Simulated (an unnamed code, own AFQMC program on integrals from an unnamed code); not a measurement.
**VGe+ (singlet): quantum Monte Carlo beside coupled cluster at distance V1–Ge2 = 4.297 Å, def2-TZVP**

Aim: compute VGe+ (singlet) with auxiliary-field quantum Monte Carlo on the same integrals as coupled cluster, and set the energies side by side.

Computed with the unnamed code, Gaussian basis, and an in-house AFQMC program on its integrals; all values are calculated. Level: def2-TZVP, frozen cores.

The runs, in order: CCSD(T) on RHF; CCSDT(Q) on RHF; PBE (unrestricted); B3LYP (unrestricted); Phaseless AFQMC, CISD trial on RHF; Phaseless AFQMC, single-determinant trial on RHF; UHF; CCSD(T) on UHF; Phaseless AFQMC, single-determinant trial on UHF.

31 further runs of the same task are left out: 2 for a known fault of the program, 29 that didn't finish.

### Step 1. What is computed

The geometry derives from a PBE0/def2-TZVP stationary point (not a proven minimum). One bond is set to the value named and the two fragments are kept rigid. No spin-orbit coupling is included. The filled d shell of Ge may be among the frozen orbitals whatever the setting's name suggests; the logs give the count.

2 atoms, charge 1, spin multiplicity 1.

Atoms are counted from 1 here; the program's logs count them from 0.

No contacts short enough for the rule that draws bonds.

### Step 2. CCSD(T) on RHF

File in.yaml:

```yaml
crystal:
  periodic: [false, false, false]
  atoms:
    - {symbol: V, position_ang: [0.000000, 0.000000, 0.000000]}
    - {symbol: Ge, position_ang: [0.000000, 0.000000, 4.297000]}
basis:
  gaussian: {orbitals: def2-TZVP}
total_charge: 1
magnetization: {spin_polarized: false}
correlation: {method: ccsd_t, electrons: outside_noble_gas, hamiltonian_folder: ham}
```

On the command line:

```sh
$ dft run in.yaml --threads 1 --pin off --events-out ev --progress --plain --max-ram 24576MiB --backend cuda --devices 0, --max-vram 18GiB
```

What it wrote, cut to the lines that bear on the results:

```text
Functional definition: HF
  name "HF"
  cite "Fock, Z. Phys. 61, 126 (1930) doi:10.1007/BF01340294"
  parent pbe
[...]
714 factors; integrals over basis functions are off by at most 6.2e-4 eV
[...]
mean field -82119.03716339 eV, -3017.8189534720 hartree, gradient 1.6e-8 eV, S^2 0.000000; 25 other end points of the search recorded, 0 dependent functions left out; unrestricted orbitals would lower it
[...]
determinant -82119.03716339 eV, -3017.8189534720 hartree, with singles and doubles -82123.33909894 eV, -3017.9770466875 hartree
determinant -82119.02886906 eV, -3017.8186486610 hartree, with singles and doubles -82123.33675243 eV, -3017.9769604548 hartree
determinant -82119.00212695 eV, -3017.8176659065 hartree, with singles and doubles -82123.32992974 eV, -3017.9767097256 hartree
determinant -82118.13390173 eV, -3017.7857592184 hartree, with singles and doubles -82122.54043112 eV, -3017.9476961864 hartree
determinant -82118.13372923 eV, -3017.7857528791 hartree, with singles and doubles -82122.54042699 eV, -3017.9476960346 hartree
determinant -82118.12949153 eV, -3017.7855971464 hartree, with singles and doubles -82122.54807024 eV, -3017.9479769189 hartree
determinant -82118.10569494 eV, -3017.7847226378 hartree, with singles and doubles -82122.52993068 eV, -3017.9473103024 hartree
determinant -82118.09292483 eV, -3017.7842533449 hartree, with singles and doubles -82122.84115085 eV, -3017.9587474326 hartree
[...]
determinant -82118.12949153 eV, -3017.7855971464 hartree, with singles and doubles -82122.48675615 eV, -3017.9457236677 hartree
determinant -82118.10569494 eV, -3017.7847226378 hartree, with singles and doubles -82122.46666932 eV, -3017.9449854905 hartree
determinant -82118.09292483 eV, -3017.7842533449 hartree, with singles and doubles -82122.77459979 eV, -3017.9563017262 hartree
determinant -82117.97857392 eV, -3017.7800510264 hartree, with singles and doubles -82122.69169955 eV, -3017.9532551986 hartree
determinant -82117.13633548 eV, -3017.7490993346 hartree, with singles and doubles -82121.97581327 eV, -3017.9269468631 hartree
determinant -82117.13118480 eV, -3017.7489100507 hartree, with singles and doubles -82121.98199133 eV, -3017.9271739027 hartree
determinant -82117.09671772 eV, -3017.7476434090 hartree, with singles and doubles -82121.96106112 eV, -3017.9264047318 hartree
unrestricted determinant -82123.09307698 eV, -3017.9680055471 hartree, S^2 3.0127
23 core orbitals not correlated: weight in the atoms' cores, before any rotation towards them, 1.000 or more for the frozen orbitals, at most 0.000 for the correlated occupied ones
reference -82119.00212695 eV, -3017.8176659065 hartree; 4, 4 occupied and 66, 66 virtual orbitals, 714 factors
second order -3.29110038 eV of doubles, -0.00000000 eV of singles
cycle   1  -4.32442158 eV  change   -1.4e-6 eV  update   7.9e-6
[...]
cycle   4  -4.32443246 eV  change   -2.7e-6 eV  update   4.5e-6
perturbative correction -0.18454471 eV, -0.0067818932 hartree
WARN: in the space of 8 natural orbitals, full CI finds another state of this spin 0.818 eV below this run's state, or below the method's energy where it doesn't find this run's state
Total energy: -82123.51110412 eV, -3017.9833677614 hartree
```

It took 72 s on 1 × NVIDIA H100 80GB HBM3 with 1 thread of AMD EPYC 7R13 (Zen 3), shared host; peak host memory 1.8 GiB.

From the report: correlation -4.5090 eV; T1 0.096; largest double amplitude 0.17. The report marks this result as in doubt.

This run also writes the integrals to the folder ham.

### Step 3. CCSDT(Q) on RHF

Changes to in.yaml since step 2:

```diff
@@ -9,2 +9,2 @@
 magnetization: {spin_polarized: false}
-correlation: {method: ccsd_t, electrons: outside_noble_gas, hamiltonian_folder: ham}
+correlation: {method: ccsdt_q, electrons: outside_noble_gas}
```

Launched as before.

What it wrote:

```text
Functional definition: HF
  name "HF"
  cite "Fock, Z. Phys. 61, 126 (1930) doi:10.1007/BF01340294"
  parent pbe
  exchange = exact_x
  correlation = 0
1177 factors; integrals over basis functions are off by at most 2.1e-7 eV
mean field evaluation 1: about -82101.2937 eV, gradient 5.6e1 eV
mean field evaluation 2: about -82101.3153 eV, gradient 5.6e1 eV
mean field evaluation 4: about -82105.2286 eV, gradient 3.9e1 eV
mean field evaluation 8: about -82117.9074 eV, gradient 4.2e0 eV
mean field evaluation 16: about -82119.0283 eV, gradient 1.7e-1 eV
mean field evaluation 32: about -82119.0293 eV, gradient 3.9e-2 eV
mean field evaluation 64: about -82118.9747 eV, gradient 1.6e0 eV
mean field evaluation 96: about -82119.0289 eV, gradient 2.1e-4 eV
mean field evaluation 128: about -82118.1337 eV, gradient 9.3e-2 eV
mean field evaluation 160: about -82119.0329 eV, gradient 5.7e-2 eV
mean field evaluation 192: about -82117.0967 eV, gradient 1.0e-6 eV
mean field evaluation 224: about -82117.7367 eV, gradient 8.7e0 eV
mean field evaluation 256: about -82118.9205 eV, gradient 2.3e0 eV
mean field evaluation 288: about -82119.0289 eV, gradient 1.2e-2 eV
mean field evaluation 320: about -82119.0369 eV, gradient 1.2e-2 eV
mean field evaluation 352: about -82118.1087 eV, gradient 1.3e0 eV
mean field evaluation 384: about -82118.1339 eV, gradient 3.0e-2 eV
mean field evaluation 416: about -82119.0289 eV, gradient 2.5e-6 eV
mean field evaluation 448: about -82119.0372 eV, gradient 8.1e-9 eV
mean field evaluation 480: about -82104.6431 eV, gradient 1.4e1 eV
mean field evaluation 512: about -82104.8331 eV, gradient 3.6e1 eV
mean field evaluation 544: about -82107.0127 eV, gradient 4.6e1 eV
mean field evaluation 576: about -82112.5617 eV, gradient 2.7e1 eV
mean field evaluation 608: about -82118.1107 eV, gradient 2.8e-1 eV
mean field evaluation 640: about -82118.1141 eV, gradient 2.7e-1 eV
mean field evaluation 672: about -82114.7184 eV, gradient 4.4e1 eV
mean field evaluation 704: about -82118.1224 eV, gradient 6.9e-1 eV
mean field evaluation 736: about -82117.3774 eV, gradient 2.3e1 eV
mean field evaluation 768: about -82119.0021 eV, gradient 4.1e-3 eV
mean field evaluation 800: about -82117.1312 eV, gradient 2.6e-2 eV
mean field evaluation 832: about -82116.2895 eV, gradient 2.6e1 eV
mean field evaluation 864: about -82117.2838 eV, gradient 4.6e0 eV
mean field evaluation 896: about -82118.0929 eV, gradient 2.1e-3 eV
mean field evaluation 928: about -82119.0289 eV, gradient 4.7e-3 eV
mean field evaluation 960: about -82115.2296 eV, gradient 8.9e-3 eV
mean field evaluation 992: about -82114.6473 eV, gradient 2.6e0 eV
mean field evaluation 1024: about -82114.9606 eV, gradient 8.3e-1 eV
mean field evaluation 1056: about -82119.0079 eV, gradient 2.6e-1 eV
mean field evaluation 1088: about -82093.4982 eV, gradient 2.4e-1 eV
mean field evaluation 1120: about -82093.0982 eV, gradient 8.4e-1 eV
mean field evaluation 1152: about -82109.4042 eV, gradient 6.7e0 eV
mean field evaluation 1184: about -82098.4852 eV, gradient 7.2e1 eV
mean field evaluation 1216: about -82111.7177 eV, gradient 3.7e1 eV
mean field evaluation 1248: about -82114.4426 eV, gradient 4.3e0 eV
mean field evaluation 1280: about -82114.0423 eV, gradient 7.6e-1 eV
mean field evaluation 1312: about -82118.1057 eV, gradient 1.9e-2 eV
mean field evaluation 1344: about -82109.5650 eV, gradient 5.3e0 eV
mean field evaluation 1376: about -82118.9980 eV, gradient 2.5e-1 eV
mean field evaluation 1408: about -82114.1905 eV, gradient 1.6e1 eV
mean field evaluation 1440: about -82101.9063 eV, gradient 1.1e1 eV
mean field evaluation 1472: about -82114.1256 eV, gradient 1.2e0 eV
mean field evaluation 1504: about -82114.2366 eV, gradient 1.0e-3 eV
mean field evaluation 1536: about -82114.6321 eV, gradient 1.2e-1 eV
mean field evaluation 1568: about -82105.7148 eV, gradient 2.3e0 eV
mean field evaluation 1600: about -82101.0828 eV, gradient 5.7e1 eV
mean field evaluation 1632: about -82109.4184 eV, gradient 9.8e-2 eV
mean field evaluation 1664: about -82108.7185 eV, gradient 5.4e0 eV
mean field evaluation 1696: about -82117.8326 eV, gradient 2.3e0 eV
mean field evaluation 1728: about -82117.1312 eV, gradient 2.2e-2 eV
mean field evaluation 1760: about -82117.0919 eV, gradient 7.5e-1 eV
mean field evaluation 1792: about -82118.0929 eV, gradient 3.3e-2 eV
mean field evaluation 1824: about -82115.0158 eV, gradient 3.4e0 eV
mean field evaluation 1856: about -82114.3213 eV, gradient 1.5e0 eV
mean field evaluation 1888: about -82114.2531 eV, gradient 4.7e-1 eV
mean field evaluation 1920: about -82118.0923 eV, gradient 2.0e-1 eV
mean field evaluation 1952: about -82101.6275 eV, gradient 5.6e1 eV
mean field evaluation 1984: about -82109.4187 eV, gradient 2.9e-3 eV
mean field evaluation 2016: about -82114.0231 eV, gradient 8.0e0 eV
mean field evaluation 2048: about -82117.1309 eV, gradient 1.2e-1 eV
mean field evaluation 2080: about -82117.1312 eV, gradient 5.6e-4 eV
mean field evaluation 2112: about -82116.6575 eV, gradient 1.9e1 eV
mean field evaluation 2144: about -82117.9786 eV, gradient 3.7e-2 eV
mean field evaluation 2176: about -82114.0781 eV, gradient 3.9e0 eV
mean field evaluation 2208: about -82114.7618 eV, gradient 3.7e0 eV
mean field evaluation 2240: about -82114.1081 eV, gradient 1.3e0 eV
mean field evaluation 2272: about -82118.9814 eV, gradient 2.6e-1 eV
mean field evaluation 2304: about -82113.0282 eV, gradient 3.7e1 eV
mean field evaluation 2336: about -82116.6480 eV, gradient 8.0e0 eV
mean field evaluation 2368: about -82114.5654 eV, gradient 5.5e0 eV
mean field evaluation 2400: about -82118.1339 eV, gradient 3.8e-3 eV
mean field -82119.03717927 eV, -3017.8189540556 hartree, gradient 8.1e-9 eV, S^2 0.000000; 26 other end points of the search recorded, 0 dependent functions left out; unrestricted orbitals would lower it
[... 30 lines left out ...]
determinant -82119.03717927 eV, -3017.8189540556 hartree, with singles and doubles -82123.33912630 eV, -3017.9770476930 hartree
determinant -82119.02888424 eV, -3017.8186492189 hartree, with singles and doubles -82123.33681451 eV, -3017.9769627361 hartree
determinant -82119.00213979 eV, -3017.8176663785 hartree, with singles and doubles -82123.32997226 eV, -3017.9767112883 hartree
determinant -82118.13391288 eV, -3017.7857596282 hartree, with singles and doubles -82122.54050598 eV, -3017.9476989375 hartree
determinant -82118.13374035 eV, -3017.7857532876 hartree, with singles and doubles -82122.54045622 eV, -3017.9476971089 hartree
determinant -82118.12950351 eV, -3017.7855975868 hartree, with singles and doubles -82122.54806793 eV, -3017.9479768340 hartree
determinant -82118.10570691 eV, -3017.7847230779 hartree, with singles and doubles -82122.53000561 eV, -3017.9473130560 hartree
determinant -82118.09293946 eV, -3017.7842538826 hartree, with singles and doubles -82122.84106675 eV, -3017.9587443419 hartree
determinant -82117.97859432 eV, -3017.7800517764 hartree, with singles and doubles -82122.75848940 eV, -3017.9557096805 hartree
determinant -82117.13634614 eV, -3017.7490997266 hartree, with singles and doubles -82122.03579406 eV, -3017.9291511166 hartree
determinant -82117.13120038 eV, -3017.7489106233 hartree, with singles and doubles -82122.04986730 eV, -3017.9296682986 hartree
determinant -82117.09672959 eV, -3017.7476438451 hartree, with singles and doubles -82122.02542595 eV, -3017.9287700954 hartree
determinant -82119.03717927 eV, -3017.8189540556 hartree, with singles and doubles -82123.31613957 eV, -3017.9762029463 hartree
determinant -82119.02888424 eV, -3017.8186492189 hartree, with singles and doubles -82123.31900292 eV, -3017.9763081725 hartree
determinant -82119.00213979 eV, -3017.8176663785 hartree, with singles and doubles -82123.32655936 eV, -3017.9765858664 hartree
determinant -82118.09293946 eV, -3017.7842538826 hartree, with no singles and doubles
determinant -82118.13391288 eV, -3017.7857596282 hartree, with singles and doubles -82122.49139919 eV, -3017.9458942962 hartree
determinant -82118.13374035 eV, -3017.7857532876 hartree, with singles and doubles -82122.49110996 eV, -3017.9458836673 hartree
determinant -82118.12950351 eV, -3017.7855975868 hartree, with singles and doubles -82122.48672538 eV, -3017.9457225371 hartree
determinant -82118.10570691 eV, -3017.7847230779 hartree, with singles and doubles -82122.46662474 eV, -3017.9449838521 hartree
determinant -82118.09293946 eV, -3017.7842538826 hartree, with singles and doubles -82122.77461168 eV, -3017.9563021634 hartree
determinant -82117.97859432 eV, -3017.7800517764 hartree, with singles and doubles -82122.69171413 eV, -3017.9532557346 hartree
determinant -82117.13634614 eV, -3017.7490997266 hartree, with singles and doubles -82121.97578128 eV, -3017.9269456878 hartree
determinant -82117.13120038 eV, -3017.7489106233 hartree, with singles and doubles -82121.98192665 eV, -3017.9271715257 hartree
determinant -82117.09672959 eV, -3017.7476438451 hartree, with singles and doubles -82121.96094445 eV, -3017.9264004442 hartree
unrestricted determinant -82123.09308337 eV, -3017.9680057822 hartree, S^2 3.0127
23 core orbitals not correlated: weight in the atoms' cores, before any rotation towards them, 1.000 or more for the frozen orbitals, at most 0.000 for the correlated occupied ones
[... 1 line left out ...]
second order -3.29111772 eV of doubles, -0.00000000 eV of singles
[... 359 lines left out ...]
the amplitudes didn't converge, or were refused; trying again from the screening CCSD amplitudes
[... 332 lines left out ...]
Error: not converged in 300 cycles: update norm 2.411e-4, energy change -9.802e-7 eV, smallest ratio of the change in the update to the step in singles and doubles: 2.7e-2
```

It took 43 s on 1 × NVIDIA H100 80GB HBM3 with 1 thread of AMD EPYC 7R13 (Zen 3), shared host; peak host memory 1.8 GiB.

The run did not converge; it gives no energy for the table.

### Step 4. PBE (unrestricted)

Changes to in.yaml since step 3:

```diff
@@ -8,3 +8,4 @@
 total_charge: 1
-magnetization: {spin_polarized: false}
-correlation: {method: ccsdt_q, electrons: outside_noble_gas}
+magnetization: {spin_polarized: true, initial_magnetization: 0}
+hamiltonian: {xc: {name: PBE}}
+output: {orbitals: {seedname: orbitals}}
```

On the command line:

```sh
$ dft run in.yaml --threads 1 --pin off --events-out ev --progress --plain --max-ram 8192MiB --backend cpu
```

What it wrote, cut to the lines that bear on the results:

```text
Functional definition: PBE
  name "PBE"
  cite "Perdew, Burke & Ernzerhof, Phys. Rev. Lett. 77, 3865 (1996) doi:10.1103/PhysRevLett.77.3865"
  parent pbe
[...]
792 factors; their error is unknown
[...]
mean field -82178.62531207 eV, -3020.0087775455 hartree, gradient 5.2e-6 eV, S^2 2.958360; 24 other end points of the search recorded, 0 dependent functions left out
reference -82178.62535608 eV, -3020.0087791630 hartree; 27, 27 occupied and 66, 66 virtual orbitals, 792 factors
Total energy: -82178.62535608 eV, -3020.0087791630 hartree
```

Run time: 2.3 min. Hardware: 1 thread of AMD EPYC 7R13 (Zen 3), shared host; peak memory 1.8 GiB.

From the report: ⟨S²⟩ of the determinant 2.958 (pure singlet: 0.00). The determinant is far from a pure spin state, so its energy mixes those of several spin states (harmless only where they are near-degenerate, as at dissociation).

### Step 5. B3LYP (unrestricted)

Changes to in.yaml since step 4:

```diff
@@ -9,3 +9,2 @@
 magnetization: {spin_polarized: true, initial_magnetization: 0}
-hamiltonian: {xc: {name: PBE}}
-output: {orbitals: {seedname: orbitals}}
+hamiltonian: {xc: {name: B3LYP}}
```

The command is unchanged.

What it wrote, cut to the lines that bear on the results:

```text
Functional definition: B3LYP
  name "B3LYP"
  cite "Stephens, Devlin, Chabalowski & Frisch, J. Phys. Chem. 98, 11623 (1994) doi:10.1021/j100096a001"
  cite "Becke, Phys. Rev. A 38, 3098 (1988) doi:10.1103/PhysRevA.38.3098"
  cite "Lee, Yang & Parr, Phys. Rev. B 37, 785 (1988) doi:10.1103/PhysRevB.37.785"
  cite "Vosko, Wilk & Nusair, Can. J. Phys. 58, 1200 (1980) doi:10.1139/p80-159"
[...]
714 factors; integrals over basis functions are off by at most 6.2e-4 eV
[...]
mean field -82195.47249128 eV, -3020.6278999622 hartree, gradient 1.9e-6 eV, S^2 2.992949; 25 other end points of the search recorded, 0 dependent functions left out
reference -82195.47271248 eV, -3020.6279080912 hartree; 27, 27 occupied and 66, 66 virtual orbitals, 714 factors
Total energy: -82195.47271248 eV, -3020.6279080912 hartree
```

Run time: 3.6 min. Hardware: 1 thread of AMD EPYC 7R13 (Zen 3), shared host; peak memory 1.8 GiB.

From the report: ⟨S²⟩ of the determinant 2.993 (pure singlet: 0.00). The determinant is far from a pure spin state, so its energy mixes those of several spin states (harmless only where they are near-degenerate, as at dissociation).

### Step 6. Phaseless AFQMC, CISD trial on RHF

It reads the integrals that the CCSD(T) run on this determinant wrote.

On the command line:

```sh
$ afqmc ham --method phaseless --trial cisd --walkers 3300 --populations 20 --least-time 60 --time-step 0.005 --steps-per-block 50 --equilibration-blocks 40 --max-blocks 4000 --target-error 0.00034 --factor-cut 1e-05 --seed 633 --release-times 0.24,0.6,1.2,2,3,4.2 --release-step 0.04 --release-every 3 --taylor-order 6
```

What it wrote:

```text
orbitals 70  electrons 4 4  factors 532 of 714
reference energy -3017.81766591 Eh
CCSD correlation -0.15891976 Eh in 42 cycles, weight of the determinant in the CISD state 0.7280
energy of the start -3017.976587 Eh
 block  time / (1/Eh)  mean weight  energy / Eh
     1     0.250  1.0001  -3017.975020
     2     0.500  1.0002  -3017.975272
     3     0.750  0.9998  -3017.975987
     4     1.000  0.9998  -3017.976862
     5     1.250  0.9998  -3017.977567
     6     1.500  1.0000  -3017.978372
     7     1.750  0.9997  -3017.978960
     8     2.000  1.0001  -3017.979356
     9     2.250  0.9998  -3017.979397
    10     2.500  0.9998  -3017.979707
    15     3.750  0.9999  -3017.980882
    29     7.250  1.0001  -3017.983791
    43    10.750  1.0001  -3017.985314
    57    14.250  0.9995  -3017.986025
    71    17.750  0.9998  -3017.983799
    85    21.250  1.0001  -3017.986024
    99    24.750  0.9999  -3017.984940
   113    28.250  0.9988  -3017.985514
   127    31.750  1.0000  -3017.986100
   141    35.250  1.0002  -3017.986876
   155    38.750  1.0001  -3017.986784
   169    42.250  0.9999  -3017.982068
   183    45.750  0.9990  -3017.986459
   197    49.250  1.0004  -3017.985376
   211    52.750  0.9999  -3017.985481
   225    56.250  1.0000  -3017.988580
   239    59.750  0.9996  -3017.984744
   253    63.250  0.9996  -3017.985995
   267    66.750  1.0004  -3017.984375
   281    70.250  0.9988  -3017.987293
   295    73.750  0.9995  -3017.984967
   309    77.250  1.0000  -3017.983464
   323    80.750  1.0002  -3017.985795
   337    84.250  1.0003  -3017.985725
   351    87.750  0.9997  -3017.983896
   365    91.250  1.0005  -3017.985376
   379    94.750  1.0000  -3017.984188
   393    98.250  1.0004  -3017.984912
   407   101.750  1.0005  -3017.981188
   421   105.250  1.0002  -3017.987835
   435   108.750  0.9998  -3017.983727
   449   112.250  0.9993  -3017.983945
   463   115.750  1.0003  -3017.984265
   477   119.250  1.0002  -3017.986325
   491   122.750  0.9992  -3017.984083
   505   126.250  0.9991  -3017.982487
   519   129.750  1.0003  -3017.981499
   533   133.250  1.0002  -3017.983150
   547   136.750  0.9996  -3017.985679
   561   140.250  0.9989  -3017.984612
error from the spread of 20 populations
released: time / (1/Eh)  energy / Eh  error  mean overlap
  0.24  -3017.986318  0.000144  0.9990
  0.60  -3017.987431  0.000201  0.9992
  1.20  -3017.988374  0.000206  0.9976
  2.00  -3017.987565  0.000583  0.9933
  3.00  -3017.987379  0.001478  1.0019
  4.20  -3017.989915  0.002761  0.9631
energy -3017.985134 +/- 0.000125 Eh
```

Energy -82123.5592 ± 0.0034 eV. Caveats: constraint bias not in the error; lower state.

(Part 1 of 2 ends here.)
